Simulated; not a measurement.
**SiH3Br (singlet): PBE0, B3LYP, wB97M-V over a scan of the distance Br1–H2 along a hydrogen transfer, cc-pVDZ**

How well do these functionals follow the top wave-function level for SiH3Br (singlet) over a scan of the distance Br1–H2 along a hydrogen transfer?

Method: cc-pVDZ, all electrons in the functionals; program: unnamed code, Gaussian basis.

Plan: PBE0, B3LYP, wB97M-V, at 1.321 Å; 1.421 Å; 1.482 Å; 1.543 Å; 1.604 Å; 1.665 Å; 1.727 Å; 1.788 Å; 1.849 Å.

3 further runs of the same task are left out: 1 for a mislabelled method, 2 that didn't finish.

### 1 What is computed

The geometry derives from fragments relaxed apart (PBE0/def2-TZVP) and kept rigid, so it is no stationary point. A hydrogen atom is moved between rigid fragments. No spin-orbit coupling is included. The filled d shell of Br may be among the frozen orbitals whatever the setting's name suggests; the logs give the count.

5 atoms, charge 0, spin multiplicity 1.

Atoms are counted from 1 here; the program's logs count them from 0.

Bond lengths: Br1–H2 1.421 Å, Si3–H4 1.526 Å, Si3–H5 1.526 Å. Angles: H4–Si3–H5 91.2°.

No dispersion term is added; wB97M-V holds VV10 nonlocal correlation. B3LYP takes the VWN-RPA correlation.

The geometry shown and the zero of energy belong to the point 1.421 Å. The yardstick, RCCSDT(Q), and other wave-function levels (R restricted, U unrestricted, valence and pair active spaces) come from earlier runs.

### 2 PBE0, 1.321 Å

in.yaml reads:

```yaml
crystal:
  periodic: [false, false, false]
  atoms:
    - {symbol: Br, position_ang: [-0.914926, 0.015876, 0.000000]}
    - {symbol: H, position_ang: [0.406074, 0.015876, 0.000000]}
    - {symbol: Si, position_ang: [2.374074, 0.015876, 0.000000]}
    - {symbol: H, position_ang: [2.986254, -0.858408, 1.090012]}
    - {symbol: H, position_ang: [2.986254, -0.858408, -1.090012]}
basis:
  gaussian: {orbitals: cc-pVDZ}
magnetization: {spin_polarized: true, initial_magnetization: 0}
hamiltonian: {xc: {name: PBE0}}
output: {forces: true, orbitals: {seedname: orbitals}}
```

Started as:

```bash
$ dft run in.yaml --threads 1 --pin off --events-out ev --progress --plain --max-ram 2393MiB
```

The program printed, shortened:

```text
Functional definition: PBE0
  name "PBE0"
  cite "Adamo & Barone, J. Chem. Phys. 110, 6158 (1999) doi:10.1063/1.478522"
  cite "Perdew, Burke & Ernzerhof, Phys. Rev. Lett. 77, 3865 (1996) doi:10.1103/PhysRevLett.77.3865"
  parent pbe
[...]
631 factors; integrals over basis functions are off by at most 1.3e-3 eV
[...]
mean field -77957.71796476 eV, -2864.8932935656 hartree, gradient 3.6e-6 eV, S^2 0.000000; 1 other end points of the search recorded, 0 dependent functions left out
[...]
reference -77957.71798761 eV, -2864.8932944055 hartree; 26, 26 occupied and 34, 34 virtual orbitals, 631 factors
Total energy: -77957.71798761 eV, -2864.8932944055 hartree
Atom 0 at    -0.914926     0.015876     0.000000 Å, force    -5.115337    -0.271302     0.000000 eV/Å
Atom 1 at     0.406074     0.015876     0.000000 Å, force     4.248729     0.430665    -0.000000 eV/Å
Atom 2 at     2.374074     0.015876     0.000000 Å, force     0.851699    -0.064945    -0.000000 eV/Å
Atom 3 at     2.986254    -0.858408     1.090012 Å, force     0.007455    -0.047209     0.171202 eV/Å
Atom 4 at     2.986254    -0.858408    -1.090012 Å, force     0.007455    -0.047209    -0.171202 eV/Å
Dipole moment:     0.306197    -0.001042    -0.000000 e Å
```

Wall time 4.1 s (1 thread of Arm Neoverse V2, shared host).

From the report: ⟨S²⟩ of the determinant 0.000 (pure singlet: 0.00).

### 3 PBE0, 1.421 Å

in.yaml reads:

```yaml
crystal:
  periodic: [false, false, false]
  atoms:
    - {symbol: Br, position_ang: [-0.915831, 0.015876, 0.000000]}
    - {symbol: H, position_ang: [0.504769, 0.015876, 0.000000]}
    - {symbol: Si, position_ang: [2.373169, 0.015876, 0.000000]}
    - {symbol: H, position_ang: [2.985350, -0.858408, 1.090012]}
    - {symbol: H, position_ang: [2.985350, -0.858408, -1.090012]}
basis:
  gaussian: {orbitals: cc-pVDZ}
magnetization: {spin_polarized: true, initial_magnetization: 0}
hamiltonian: {xc: {name: PBE0}}
output: {orbitals: {seedname: orbitals}}
```

Same command.

The program printed, shortened:

```text
Functional definition: PBE0
  name "PBE0"
  cite "Adamo & Barone, J. Chem. Phys. 110, 6158 (1999) doi:10.1063/1.478522"
  cite "Perdew, Burke & Ernzerhof, Phys. Rev. Lett. 77, 3865 (1996) doi:10.1103/PhysRevLett.77.3865"
  parent pbe
[...]
633 factors; integrals over basis functions are off by at most 1.4e-3 eV
[...]
mean field -77957.97830223 eV, -2864.9028607914 hartree, gradient 5.0e-6 eV, S^2 0.000000; 1 other end points of the search recorded, 0 dependent functions left out
reference -77957.97832498 eV, -2864.9028616275 hartree; 26, 26 occupied and 34, 34 virtual orbitals, 633 factors
Total energy: -77957.97832498 eV, -2864.9028616275 hartree
```

It took 4.4 s on 1 thread of Arm Neoverse V2, shared host.

From the report: ⟨S²⟩ of the determinant 0.000 (pure singlet: 0.00).

The fields below are evaluated on a grid from the run's orbitals.

Frontier orbitals at PBE0/cc-pVDZ (alpha spin), with the share of their density that lies nearest to each atom:

| orbital | energy (eV) | lies on |
| --- | --- | --- |
| HOMO | -7.18 | Si3 51 %; Br1 14 %; H4, H5 about 13 % each |
| LUMO | -3.75 | Si3 54 %; Br1 13 %; H2, H4 about 12 % each |

ELF in a plane through or near 4 of the atoms.

Ten even steps from '0' (0.00) to '9' (1.00):
```
0000000000000000000000000000
0000000000000000000000000000
0000000000000000000000000000
0000000257641000000000000000
0000004899985100001243210000
0000007999997100003566521000
0000018999998310015788742000
0000017999998420126788863000
0000003699974333576423764100
0000000135511146894355364100
0000000135510146894365364100
0000003699974333576434764100
0000017999998420126788863000
0000018999998310015788742000
0000007999997100003566521000
0000004899985100001233210000
0000000267641000000000000000
0000000000000000000000000000
0000000000000000000000000000
0000000000000000000000000000
```
The map spans 10.2 Å across and 7.4 Å up, centred on the molecule. Atoms in the plane (x, y in Å): Br1 (2.5, 0.0), H2 (1.1, 0.0), H4 (-1.5, 1.1), H5 (-1.5, -1.1).

log10 of the density (e/Å³) in the same plane.

Values, 10 rows by 14 columns:
```
-4.0 -4.0 -4.0 -4.0 -4.0 -3.9 -4.0 -4.0 -4.0 -4.0 -4.0 -4.0 -4.0 -4.0
-4.0 -4.0 -4.0 -3.4 -2.9 -2.7 -2.9 -3.3 -3.8 -3.7 -3.5 -3.7 -4.0 -4.0
-4.0 -4.0 -3.6 -2.4 -1.6 -1.3 -1.7 -2.3 -2.6 -2.1 -1.9 -2.1 -2.7 -3.8
-4.0 -4.0 -3.2 -1.8 -0.6 -0.1 -0.8 -1.5 -1.7 -1.1 -0.7 -1.0 -1.8 -2.9
-4.0 -4.0 -3.1 -1.8 -0.7 -0.1 -0.4 -0.8 -0.7 -0.1  0.4 -0.1 -1.2 -2.4
-4.0 -4.0 -3.1 -1.9 -0.9 -0.4 -0.3 -0.7 -0.3  0.1  2.0  0.2 -1.0 -2.3
-4.0 -4.0 -3.1 -1.8 -0.5  0.1 -0.5 -1.2 -1.3 -0.6 -0.2 -0.6 -1.5 -2.6
-4.0 -4.0 -3.4 -2.1 -1.1 -0.8 -1.2 -1.9 -2.2 -1.7 -1.4 -1.6 -2.3 -3.3
-4.0 -4.0 -4.0 -2.9 -2.2 -2.0 -2.3 -2.8 -3.2 -2.8 -2.6 -2.8 -3.4 -4.0
-4.0 -4.0 -4.0 -3.9 -3.3 -3.2 -3.4 -3.8 -4.0 -4.0 -4.0 -4.0 -4.0 -4.0
```
The map spans 10.2 Å across and 7.4 Å up, centred on the molecule. Atoms in the plane (x, y in Å): Br1 (2.5, 0.0), H2 (1.1, 0.0), H4 (-1.5, 1.1), H5 (-1.5, -1.1).

On the surface of density 0.002 e/bohr³ the electrostatic potential runs from -0.56 V near Br1 to 2.82 V near Si3.

### 4 PBE0, 1.482 Å

in.yaml reads:

```yaml
crystal:
  periodic: [false, false, false]
  atoms:
    - {symbol: Br, position_ang: [-0.916388, 0.015876, 0.000000]}
    - {symbol: H, position_ang: [0.565612, 0.015876, 0.000000]}
    - {symbol: Si, position_ang: [2.372612, 0.015876, 0.000000]}
    - {symbol: H, position_ang: [2.984792, -0.858408, 1.090012]}
    - {symbol: H, position_ang: [2.984792, -0.858408, -1.090012]}
basis:
  gaussian: {orbitals: cc-pVDZ}
magnetization: {spin_polarized: true, initial_magnetization: 0}
hamiltonian: {xc: {name: PBE0}}
output: {orbitals: {seedname: orbitals}}
```

The command is unchanged.

The program printed, shortened:

```text
Functional definition: PBE0
  name "PBE0"
  cite "Adamo & Barone, J. Chem. Phys. 110, 6158 (1999) doi:10.1063/1.478522"
  cite "Perdew, Burke & Ernzerhof, Phys. Rev. Lett. 77, 3865 (1996) doi:10.1103/PhysRevLett.77.3865"
  parent pbe
[...]
630 factors; integrals over basis functions are off by at most 1.4e-3 eV
[...]
mean field -77958.01953810 eV, -2864.9043761816 hartree, gradient 8.6e-6 eV, S^2 0.000000; 1 other end points of the search recorded, 0 dependent functions left out
reference -77958.01956077 eV, -2864.9043770147 hartree; 26, 26 occupied and 34, 34 virtual orbitals, 630 factors
Total energy: -77958.01956077 eV, -2864.9043770147 hartree
```

Run time: 5.5 s. Hardware: 1 thread of Arm Neoverse V2, shared host.

From the report: ⟨S²⟩ of the determinant 0.000 (pure singlet: 0.00).

From 1.421 Å: -0.041 eV.

### 5 PBE0, 1.543 Å

in.yaml reads:

```yaml
crystal:
  periodic: [false, false, false]
  atoms:
    - {symbol: Br, position_ang: [-0.916942, 0.015876, 0.000000]}
    - {symbol: H, position_ang: [0.626058, 0.015876, 0.000000]}
    - {symbol: Si, position_ang: [2.372058, 0.015876, 0.000000]}
    - {symbol: H, position_ang: [2.984238, -0.858408, 1.090012]}
    - {symbol: H, position_ang: [2.984238, -0.858408, -1.090012]}
basis:
  gaussian: {orbitals: cc-pVDZ}
magnetization: {spin_polarized: true, initial_magnetization: 0}
hamiltonian: {xc: {name: PBE0}}
output: {orbitals: {seedname: orbitals}}
```

Same command.

The program printed, shortened:

```text
Functional definition: PBE0
  name "PBE0"
  cite "Adamo & Barone, J. Chem. Phys. 110, 6158 (1999) doi:10.1063/1.478522"
  cite "Perdew, Burke & Ernzerhof, Phys. Rev. Lett. 77, 3865 (1996) doi:10.1103/PhysRevLett.77.3865"
  parent pbe
[...]
630 factors; integrals over basis functions are off by at most 1.4e-3 eV
[...]
mean field -77958.00545537 eV, -2864.9038586507 hartree, gradient 3.7e-6 eV, S^2 0.075242; 3 other end points of the search recorded, 0 dependent functions left out
reference -77958.00547800 eV, -2864.9038594825 hartree; 26, 26 occupied and 34, 34 virtual orbitals, 630 factors
Total energy: -77958.00547800 eV, -2864.9038594825 hartree
```

Run time: 8 s. Hardware: 1 thread of Arm Neoverse V2, shared host.

From the report: ⟨S²⟩ of the determinant 0.075 (pure singlet: 0.00).

From 1.421 Å: -0.027 eV.

### 6 PBE0, 1.604 Å

in.yaml reads:

```yaml
crystal:
  periodic: [false, false, false]
  atoms:
    - {symbol: Br, position_ang: [-0.917496, 0.015876, 0.000000]}
    - {symbol: H, position_ang: [0.686504, 0.015876, 0.000000]}
    - {symbol: Si, position_ang: [2.371504, 0.015876, 0.000000]}
    - {symbol: H, position_ang: [2.983685, -0.858408, 1.090012]}
    - {symbol: H, position_ang: [2.983684, -0.858408, -1.090012]}
basis:
  gaussian: {orbitals: cc-pVDZ}
magnetization: {spin_polarized: true, initial_magnetization: 0}
hamiltonian: {xc: {name: PBE0}}
output: {forces: true, orbitals: {seedname: orbitals}}
```

Launched as before.

The program printed:

```text
Functional definition: PBE0
  name "PBE0"
  cite "Adamo & Barone, J. Chem. Phys. 110, 6158 (1999) doi:10.1063/1.478522"
  cite "Perdew, Burke & Ernzerhof, Phys. Rev. Lett. 77, 3865 (1996) doi:10.1103/PhysRevLett.77.3865"
  parent pbe
  parameter a = 0.25
  parameter kappa = 0.804
  parameter beta = 0.06672455060314922
  exchange = (1 - a)*pbe_x(kappa = kappa, mu = beta*pi^2/3) + a*exact_x
  correlation = pbe_c(beta = beta)
630 factors; integrals over basis functions are off by at most 1.6e-3 eV
mean field evaluation 1: about -77957.2697 eV, gradient 8.2e0 eV
mean field evaluation 2: about -77956.4489 eV, gradient 1.3e1 eV
mean field evaluation 4: about -77957.9116 eV, gradient 4.5e-1 eV
mean field evaluation 8: about -77957.9483 eV, gradient 2.2e-2 eV
mean field evaluation 16: about -77957.9483 eV, gradient 1.1e-5 eV
mean field -77957.95838250 eV, -2864.9021287547 hartree, gradient 9.3e-6 eV, S^2 0.177783; 3 other end points of the search recorded, 0 dependent functions left out
the calculation of the forces begins
reference -77957.95840508 eV, -2864.9021295847 hartree; 26, 26 occupied and 34, 34 virtual orbitals, 630 factors
Total energy: -77957.95840508 eV, -2864.9021295847 hartree
Atom 0 at    -0.917496     0.015876     0.000000 Å, force     0.044026    -0.317325     0.000000 eV/Å
Atom 1 at     0.686504     0.015876     0.000000 Å, force    -0.958870     0.691674    -0.000000 eV/Å
Atom 2 at     2.371504     0.015876     0.000000 Å, force     1.100694    -0.838714    -0.000000 eV/Å
Atom 3 at     2.983685    -0.858408     1.090012 Å, force    -0.092925     0.232183     0.215161 eV/Å
Atom 4 at     2.983684    -0.858408    -1.090012 Å, force    -0.092925     0.232183    -0.215161 eV/Å
Dipole moment:     0.551912     0.051206    -0.000000 e Å
```

It took 7 s on 1 thread of Arm Neoverse V2, shared host.

From the report: ⟨S²⟩ of the determinant 0.178 (pure singlet: 0.00).

From 1.421 Å: +0.020 eV.

Orbitals, density, ELF and potential are computed afterwards from the orbital file.

Frontier orbitals at PBE0/cc-pVDZ (alpha spin), with the share of their density that lies nearest to each atom:

| orbital | energy (eV) | lies on |
| --- | --- | --- |
| HOMO-1 | -8.08 | Br1 91 %; H2 8 % |
| HOMO | -7.45 | Si3 46 %; Br1 21 %; H2, H4, H5 about 11 % each |
| LUMO | -4.20 | Si3 37 %; Br1 27 %; H2 21 % |

ELF in a plane through or near 3 of the atoms.

Values, 10 rows by 14 columns:
```
0.00 0.00 0.00 0.00 0.00 0.00 0.00 0.00 0.00 0.00 0.00 0.00 0.00 0.00
0.00 0.00 0.00 0.00 0.03 0.09 0.01 0.00 0.00 0.00 0.00 0.00 0.00 0.00
0.00 0.00 0.00 0.27 0.97 0.99 0.53 0.03 0.00 0.11 0.40 0.26 0.03 0.00
0.00 0.00 0.01 0.70 1.00 1.00 0.84 0.12 0.04 0.45 0.85 0.73 0.28 0.01
0.00 0.00 0.00 0.22 0.93 0.98 0.44 0.48 0.66 0.66 0.23 0.72 0.44 0.04
0.00 0.00 0.00 0.04 0.29 0.57 0.09 0.68 0.92 0.62 0.64 0.39 0.46 0.05
0.00 0.00 0.01 0.60 1.00 1.00 0.81 0.21 0.17 0.55 0.85 0.82 0.36 0.02
0.00 0.00 0.00 0.53 0.99 1.00 0.72 0.06 0.01 0.25 0.62 0.48 0.12 0.00
0.00 0.00 0.00 0.02 0.53 0.72 0.17 0.01 0.00 0.01 0.06 0.02 0.00 0.00
0.00 0.00 0.00 0.00 0.00 0.00 0.00 0.00 0.00 0.00 0.00 0.00 0.00 0.00
```
The map spans 10.3 Å across and 7.4 Å up, centred on the molecule. Atoms in the plane (x, y in Å): Br1 (2.6, 0.0), H4 (-1.4, 1.1), H5 (-1.4, -1.1).

On the surface of density 0.002 e/bohr³ the electrostatic potential runs from -0.72 V near Br1 to 2.60 V near Si3.

The spin density lies nearest to Si3 45 %; Br1 27 % (beta excess); H2 17 % (beta excess).

### 7 PBE0, 1.665 Å

in.yaml reads:

```yaml
crystal:
  periodic: [false, false, false]
  atoms:
    - {symbol: Br, position_ang: [-0.918050, 0.015876, 0.000000]}
    - {symbol: H, position_ang: [0.746950, 0.015876, 0.000000]}
    - {symbol: Si, position_ang: [2.370950, 0.015876, 0.000000]}
    - {symbol: H, position_ang: [2.983131, -0.858408, 1.090012]}
    - {symbol: H, position_ang: [2.983131, -0.858408, -1.090012]}
basis:
  gaussian: {orbitals: cc-pVDZ}
magnetization: {spin_polarized: true, initial_magnetization: 0}
hamiltonian: {xc: {name: PBE0}}
output: {forces: true, orbitals: {seedname: orbitals}}
```

Same command.

The program printed:

```text
Functional definition: PBE0
  name "PBE0"
  cite "Adamo & Barone, J. Chem. Phys. 110, 6158 (1999) doi:10.1063/1.478522"
  cite "Perdew, Burke & Ernzerhof, Phys. Rev. Lett. 77, 3865 (1996) doi:10.1103/PhysRevLett.77.3865"
  parent pbe
  parameter a = 0.25
  parameter kappa = 0.804
  parameter beta = 0.06672455060314922
  exchange = (1 - a)*pbe_x(kappa = kappa, mu = beta*pi^2/3) + a*exact_x
  correlation = pbe_c(beta = beta)
630 factors; integrals over basis functions are off by at most 1.8e-3 eV
mean field evaluation 1: about -77956.9810 eV, gradient 9.1e0 eV
mean field evaluation 2: about -77954.9421 eV, gradient 1.8e1 eV
mean field evaluation 4: about -77957.8239 eV, gradient 6.5e-1 eV
mean field evaluation 8: about -77957.8621 eV, gradient 4.2e-2 eV
mean field evaluation 16: about -77957.8622 eV, gradient 1.7e-5 eV
mean field evaluation 32: about -77957.7878 eV, gradient 1.2e0 eV
mean field -77957.89144496 eV, -2864.8996688454 hartree, gradient 1.4e-5 eV, S^2 0.290377; 3 other end points of the search recorded, 0 dependent functions left out
the calculation of the forces begins
reference -77957.89146747 eV, -2864.8996696727 hartree; 26, 26 occupied and 34, 34 virtual orbitals, 630 factors
Total energy: -77957.89146747 eV, -2864.8996696727 hartree
Atom 0 at    -0.918050     0.015876     0.000000 Å, force     0.174399    -0.301642    -0.000000 eV/Å
Atom 1 at     0.746950     0.015876     0.000000 Å, force    -1.224298     0.706405    -0.000000 eV/Å
Atom 2 at     2.370950     0.015876     0.000000 Å, force     1.321302    -1.045722     0.000000 eV/Å
Atom 3 at     2.983131    -0.858408     1.090012 Å, force    -0.135701     0.320480     0.235339 eV/Å
Atom 4 at     2.983131    -0.858408    -1.090012 Å, force    -0.135701     0.320480    -0.235339 eV/Å
Dipole moment:     0.592247     0.064289    -0.000000 e Å
```

Run time: 6.5 s. Hardware: 1 thread of Arm Neoverse V2, shared host.

From the report: ⟨S²⟩ of the determinant 0.290 (pure singlet: 0.00).

From 1.421 Å: +0.087 eV.

### 8 PBE0, 1.727 Å

in.yaml reads:

```yaml
crystal:
  periodic: [false, false, false]
  atoms:
    - {symbol: Br, position_ang: [-0.918613, 0.015876, 0.000000]}
    - {symbol: H, position_ang: [0.808387, 0.015876, 0.000000]}
    - {symbol: Si, position_ang: [2.370387, 0.015876, 0.000000]}
    - {symbol: H, position_ang: [2.982568, -0.858408, 1.090012]}
    - {symbol: H, position_ang: [2.982568, -0.858408, -1.090012]}
basis:
  gaussian: {orbitals: cc-pVDZ}
magnetization: {spin_polarized: true, initial_magnetization: 0}
hamiltonian: {xc: {name: PBE0}}
output: {orbitals: {seedname: orbitals}}
```

The command is unchanged.

The program printed, shortened:

```text
Functional definition: PBE0
  name "PBE0"
  cite "Adamo & Barone, J. Chem. Phys. 110, 6158 (1999) doi:10.1063/1.478522"
  cite "Perdew, Burke & Ernzerhof, Phys. Rev. Lett. 77, 3865 (1996) doi:10.1103/PhysRevLett.77.3865"
  parent pbe
[...]
629 factors; integrals over basis functions are off by at most 2.0e-3 eV
[...]
mean field -77957.80724192 eV, -2864.8965744409 hartree, gradient 3.4e-5 eV, S^2 0.400968; 4 other end points of the search recorded, 0 dependent functions left out
reference -77957.80726437 eV, -2864.8965752658 hartree; 26, 26 occupied and 34, 34 virtual orbitals, 629 factors
Total energy: -77957.80726437 eV, -2864.8965752658 hartree
```

It took 7 s on 1 thread of Arm Neoverse V2, shared host.

From the report: ⟨S²⟩ of the determinant 0.401 (pure singlet: 0.00).

From 1.421 Å: +0.171 eV.

### 9 PBE0, 1.788 Å

in.yaml reads:

```yaml
crystal:
  periodic: [false, false, false]
  atoms:
    - {symbol: Br, position_ang: [-0.919166, 0.015876, 0.000000]}
    - {symbol: H, position_ang: [0.868834, 0.015876, 0.000000]}
    - {symbol: Si, position_ang: [2.369834, 0.015876, 0.000000]}
    - {symbol: H, position_ang: [2.982014, -0.858408, 1.090012]}
    - {symbol: H, position_ang: [2.982014, -0.858408, -1.090012]}
basis:
  gaussian: {orbitals: cc-pVDZ}
magnetization: {spin_polarized: true, initial_magnetization: 0}
hamiltonian: {xc: {name: PBE0}}
output: {orbitals: {seedname: orbitals}}
```

Same command.

The program printed, shortened:

```text
Functional definition: PBE0
  name "PBE0"
  cite "Adamo & Barone, J. Chem. Phys. 110, 6158 (1999) doi:10.1063/1.478522"
  cite "Perdew, Burke & Ernzerhof, Phys. Rev. Lett. 77, 3865 (1996) doi:10.1103/PhysRevLett.77.3865"
  parent pbe
[...]
631 factors; integrals over basis functions are off by at most 1.2e-3 eV
[...]
mean field -77957.70258719 eV, -2864.8927284504 hartree, gradient 1.1e-5 eV, S^2 0.495550; 6 other end points of the search recorded, 0 dependent functions left out
reference -77957.70260959 eV, -2864.8927292738 hartree; 26, 26 occupied and 34, 34 virtual orbitals, 631 factors
Total energy: -77957.70260959 eV, -2864.8927292738 hartree
```

It took 6.5 s on 1 thread of Arm Neoverse V2, shared host.

From the report: ⟨S²⟩ of the determinant 0.496 (pure singlet: 0.00).

From 1.421 Å: +0.276 eV.

### 10 PBE0, 1.849 Å

in.yaml reads:

```yaml
crystal:
  periodic: [false, false, false]
  atoms:
    - {symbol: Br, position_ang: [-0.919720, 0.015876, 0.000000]}
    - {symbol: H, position_ang: [0.929280, 0.015876, 0.000000]}
    - {symbol: Si, position_ang: [2.369280, 0.015876, 0.000000]}
    - {symbol: H, position_ang: [2.981460, -0.858408, 1.090012]}
    - {symbol: H, position_ang: [2.981460, -0.858408, -1.090012]}
basis:
  gaussian: {orbitals: cc-pVDZ}
magnetization: {spin_polarized: true, initial_magnetization: 0}
hamiltonian: {xc: {name: PBE0}}
output: {orbitals: {seedname: orbitals}}
```

Same command.

The program printed, shortened:

```text
Functional definition: PBE0
  name "PBE0"
  cite "Adamo & Barone, J. Chem. Phys. 110, 6158 (1999) doi:10.1063/1.478522"
  cite "Perdew, Burke & Ernzerhof, Phys. Rev. Lett. 77, 3865 (1996) doi:10.1103/PhysRevLett.77.3865"
  parent pbe
[...]
631 factors; integrals over basis functions are off by at most 1.3e-3 eV
[...]
mean field -77957.56141982 eV, -2864.8875406453 hartree, gradient 1.3e-5 eV, S^2 0.572051; 7 other end points of the search recorded, 0 dependent functions left out
reference -77957.56144221 eV, -2864.8875414681 hartree; 26, 26 occupied and 34, 34 virtual orbitals, 631 factors
Total energy: -77957.56144221 eV, -2864.8875414681 hartree
```

Wall time 9 s (1 thread of Arm Neoverse V2, shared host).

From the report: ⟨S²⟩ of the determinant 0.572 (pure singlet: 0.00). The determinant is far from a pure spin state, so its energy mixes those of several spin states (harmless only where they are near-degenerate, as at dissociation).

From 1.421 Å: +0.417 eV.

### 11 B3LYP, 1.321 Å

in.yaml reads:

```yaml
crystal:
  periodic: [false, false, false]
  atoms:
    - {symbol: Br, position_ang: [-0.914926, 0.015876, 0.000000]}
    - {symbol: H, position_ang: [0.406074, 0.015876, 0.000000]}
    - {symbol: Si, position_ang: [2.374074, 0.015876, 0.000000]}
    - {symbol: H, position_ang: [2.986254, -0.858408, 1.090012]}
    - {symbol: H, position_ang: [2.986254, -0.858408, -1.090012]}
basis:
  gaussian: {orbitals: cc-pVDZ}
magnetization: {spin_polarized: true, initial_magnetization: 0}
hamiltonian: {xc: {name: B3LYP}}
```

The command is unchanged.

The program printed, shortened:

```text
Functional definition: B3LYP
  name "B3LYP"
  cite "Stephens, Devlin, Chabalowski & Frisch, J. Phys. Chem. 98, 11623 (1994) doi:10.1021/j100096a001"
  cite "Becke, Phys. Rev. A 38, 3098 (1988) doi:10.1103/PhysRevA.38.3098"
  cite "Lee, Yang & Parr, Phys. Rev. B 37, 785 (1988) doi:10.1103/PhysRevB.37.785"
  cite "Vosko, Wilk & Nusair, Can. J. Phys. 58, 1200 (1980) doi:10.1139/p80-159"
[...]
631 factors; integrals over basis functions are off by at most 1.3e-3 eV
[...]
mean field -77970.74342702 eV, -2865.3719704747 hartree, gradient 9.2e-6 eV, S^2 0.000000; 1 other end points of the search recorded, 0 dependent functions left out
reference -77970.74365015 eV, -2865.3719786749 hartree; 26, 26 occupied and 34, 34 virtual orbitals, 631 factors
Total energy: -77970.74365015 eV, -2865.3719786749 hartree
```

Wall time 3.1 s (1 thread of Arm Neoverse V2, shared host).

From the report: ⟨S²⟩ of the determinant 0.000 (pure singlet: 0.00).

[end of part 1 of 3]
